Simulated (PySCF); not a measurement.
**C2H3BrO (acetyl bromide): wB97X/6-31G(d) (spherical functions)**

What is the energy change on altering one bond length of C2H3BrO (acetyl bromide) at wB97X/6-31G* (spherical functions)? Input form: a Python script.

The results are computed with PySCF 2.14.0.

1 further run of the same task is left out (set aside as unsound or not needed).

**1. The system as given**

C2H3BrO: 7 atoms, total charge 0, spin state singlet. As SMILES, `CC(=O)Br`. The coordinates come from a PBE0-D4/def2-TZVP relaxation.

Bond lengths: C1–C2 1.490 Å, C2–O3 1.176 Å, C2–Br4 1.977 Å, C1–H5 1.089 Å, C1–H6 1.091 Å, C1–H7 1.091 Å. Angles: C1–C2–O3 128.3°, C1–C2–Br4 111.6°, O3–C2–Br4 120.1°, C2–C1–H5 109.4°, C2–C1–H6 109.3°, C2–C1–H7 109.3°, H5–C1–H6 110.7°, H5–C1–H7 110.7°, H6–C1–H7 107.4°.

**2. The energy at wB97X/6-31G(d) (spherical functions)**

Contents of geometry.xyz:

```xyz
7
C2H3BrO
C      0.317220     0.588950     0.223620
C     -0.346220    -0.731400     0.032370
O     -0.609500    -1.539260     0.844740
Br    -0.791980    -1.052340    -1.866800
H      0.547050     0.728270     1.279450
H     -0.343270     1.379670    -0.135480
H      1.226720     0.626100    -0.377900
```

Contents of input.py:

```python
from pyscf import gto, dft

molecule = gto.M(
    atom='geometry.xyz',
    spin=0,
    verbose=3,
    charge=0,
    max_memory=1860,
    basis='6-31g*',
)

ks = dft.RKS(molecule, xc='wb97x')
ks.conv_tol = 1e-10
ks.grids.level = 5
ks.kernel()
if not ks.converged:
    ks = ks.newton().run(ks.mo_coeff, ks.mo_occ)

e_final = ks.e_tot
print('E(%s) = %.9f' % ('WB97X', e_final))
```

Run with:

```console
$ OMP_NUM_THREADS=1 python input.py
```

The program printed:

```text
converged SCF energy = -2727.07887632489
E(WB97X) = -2727.078876325
```

Run time: 40 s. Hardware: 1 thread of Intel Xeon at 2.70GHz, shared host; peak memory 0.42 GiB.

**3. The distorted shape**

Contents of input.py:

```python
from pyscf import gto, dft

system = gto.M(
    atom='''
C      0.515371     0.351729     0.331352
C     -0.148069    -0.968621     0.140102
O     -0.411349    -1.776481     0.952472
Br    -0.593829    -1.289561    -1.759068
H      0.745201     0.491049     1.387182
H     -0.343270     1.379670    -0.135480
H      1.424871     0.388879    -0.270168
''',
    max_memory=1860,
    spin=0,
    charge=0,
    verbose=4,
    basis='6-31g*',
)

mf = dft.RKS(system, xc='wb97x')
mf.grids.level = 5
mf.conv_tol = 1e-10
mf.kernel()
if not mf.converged:
    mf = mf.newton().run(mf.mo_coeff, mf.mo_occ)

e_final = mf.e_tot
print('E = %.10f Eh' % e_final)
```

Run with:

```console
$ OMP_NUM_THREADS=1 python input.py
```

The program printed:

```text
PySCF version 2.14.0

[INPUT] num. atoms = 7
[INPUT] num. electrons = 58
[INPUT] charge = 0
[INPUT] spin (= nelec alpha-beta = 2S) = 0
[INPUT] symmetry False subgroup None
[INPUT] Mole.unit = angstrom
[INPUT] Symbol           X                Y                Z      unit          X                Y                Z       unit  Magmom
[INPUT]  1 C      0.515371000000   0.351729000000   0.331352000000 AA    0.973910042543   0.664671480067   0.626164530827 Bohr   0.0
[INPUT]  2 C     -0.148069000000  -0.968621000000   0.140102000000 AA   -0.279809857538  -1.830428408502   0.264754409504 Bohr   0.0
[INPUT]  3 O     -0.411349000000  -1.776481000000   0.952472000000 AA   -0.777336951614  -3.357062555493   1.799911221317 Bohr   0.0
[INPUT]  4 Br    -0.593829000000  -1.289561000000  -1.759068000000 AA   -1.122174174824  -2.436917110920  -3.324156754486 Bohr   0.0
[INPUT]  5 H      0.745201000000   0.491049000000   1.387182000000 AA    1.408225797752   0.927948123742   2.621394064926 Bohr   0.0
[INPUT]  6 H     -0.343270000000   1.379670000000  -0.135480000000 AA   -0.648686286779   2.607198442279  -0.256020095356 Bohr   0.0
[INPUT]  7 H      1.424871000000   0.388879000000  -0.270168000000 AA    2.692615952835   0.734874805595  -0.510543527621 Bohr   0.0

nuclear repulsion = 227.764215812475
number of shells = 36
number of NR pGTOs = 188
number of NR cGTOs = 80
basis = 6-31g*
ecp = {}

******** <class 'pyscf.dft.rks.RKS'> ********
method = RKS
initial guess = minao
damping factor = 0
level_shift factor = 0
DIIS = <class 'pyscf.scf.diis.CDIIS'>
diis_start_cycle = 1
diis_space = 8
diis_damp = 0
SCF conv_tol = 1e-10
SCF conv_tol_grad = None
SCF max_cycles = 50
direct_scf = True
direct_scf_tol = 1e-13
XC library pyscf.dft.libxc version 7.0.0
    S. Lehtola, C. Steigemann, M. J.T. Oliveira, and M. A.L. Marques.,  SoftwareX 7, 1–5 (2018)
XC functionals = wb97x
radial grids:
    Treutler-Ahlrichs [JCP 102, 346 (1995); DOI:10.1063/1.469408] (M4) radial grids

becke partition: Becke, JCP 88, 2547 (1988); DOI:10.1063/1.454033
pruning grids: <function nwchem_prune>
grids dens level: 5
symmetrized grids: False
atomic radii adjust function: <function treutler_atomic_radii_adjust>
small_rho_cutoff = 0
Set gradient conv threshold to 1e-05
Initial guess from minao.
tot grids = 244296
init E= -2726.29935485459
  HOMO = -0.359150810064143  LUMO = -0.0435651131550472  gap/eV = 8.58752
cycle= 1 E= -2726.87652028819  delta_E= -0.577  |g|= 0.847  |ddm|=  2.5
  HOMO = -0.302097338705744  LUMO = 0.00522280473875991  gap/eV = 8.36261
cycle= 2 E= -2726.72113136826  delta_E= 0.155  |g|= 1.32  |ddm|= 1.39
  HOMO = -0.369961957530101  LUMO = 0.018824379979721  gap/eV = 10.57942
cycle= 3 E= -2727.03838200525  delta_E= -0.317  |g|= 0.0696  |ddm|= 0.808
  HOMO = -0.379728666006864  LUMO = 0.0417561265886661  gap/eV = 11.46919
cycle= 4 E= -2727.03969134593  delta_E= -0.00131  |g|= 0.0416  |ddm|= 0.13
  HOMO = -0.383479733585306  LUMO = 0.0377115250838012  gap/eV = 11.46120
cycle= 5 E= -2727.04012420271  delta_E= -0.000433  |g|= 0.01  |ddm|= 0.0499
  HOMO = -0.38325143718041  LUMO = 0.0393140570111701  gap/eV = 11.49859
cycle= 6 E= -2727.04017460973  delta_E= -5.04e-05  |g|= 0.00278  |ddm|= 0.0218
  HOMO = -0.383487407505411  LUMO = 0.039458460711689  gap/eV = 11.50894
cycle= 7 E= -2727.04018166611  delta_E= -7.06e-06  |g|= 0.001  |ddm|= 0.00931
  HOMO = -0.383663334907352  LUMO = 0.0394397018327322  gap/eV = 11.51322
cycle= 8 E= -2727.04018244821  delta_E= -7.82e-07  |g|= 0.000313  |ddm|= 0.00298
  HOMO = -0.38363240440776  LUMO = 0.039474270849519  gap/eV = 11.51332
cycle= 9 E= -2727.04018254396  delta_E= -9.57e-08  |g|= 8.35e-05  |ddm|= 0.00113
  HOMO = -0.383634992442785  LUMO = 0.0394855888654106  gap/eV = 11.51370
cycle= 10 E= -2727.04018255058  delta_E= -6.63e-09  |g|= 2.5e-05  |ddm|= 0.000285
  HOMO = -0.38363948977483  LUMO = 0.0394814921000526  gap/eV = 11.51371
cycle= 11 E= -2727.04018255102  delta_E= -4.36e-10  |g|= 8.03e-06  |ddm|= 7.13e-05
  HOMO = -0.383637632491665  LUMO = 0.0394822479268742  gap/eV = 11.51368
cycle= 12 E= -2727.04018255105  delta_E= -2.96e-11  |g|= 1.93e-06  |ddm|= 2.03e-05
  HOMO = -0.383637851112606  LUMO = 0.0394821193047328  gap/eV = 11.51368
Extra cycle  E= -2727.04018255105  delta_E= -3.18e-12  |g|= 1.11e-06  |ddm|= 5.21e-06
converged SCF energy = -2727.04018255105
E = -2727.0401825511 Eh
```

Run time: 43 s. Hardware: 1 thread of Intel Xeon at 2.70GHz, shared host; peak memory 0.42 GiB.

**4. Results**

Level: wB97X/6-31G* (spherical functions).

| quantity | value |
| --- | --- |
| first shape: total energy | -2727.07888 Eh |
| first shape: dipole moment | 2.86 D |
| first shape: HOMO energy | -10.45 eV |
| first shape: LUMO energy | 1.47 eV |
| first shape: HOMO–LUMO gap | 11.91 eV |
| distorted shape: total energy | -2727.04018 Eh |
| distorted shape: dipole moment | 2.84 D |
| distorted shape: HOMO energy | -10.44 eV |
| distorted shape: LUMO energy | 1.07 eV |
| distorted shape: HOMO–LUMO gap | 11.51 eV |
| energy change with the C1–H6 bond stretched from 1.091 to 1.418 Å | 1.053 eV |

**Reading.** With the C1–H6 bond stretched from 1.091 to 1.418 Å the energy rises by 1.05 eV (102 kJ/mol). The first shape isn't relaxed at this level, so the change isn't measured from a minimum. Mulliken charges (first shape) run from -0.56 on C1 to +0.33 on C2.
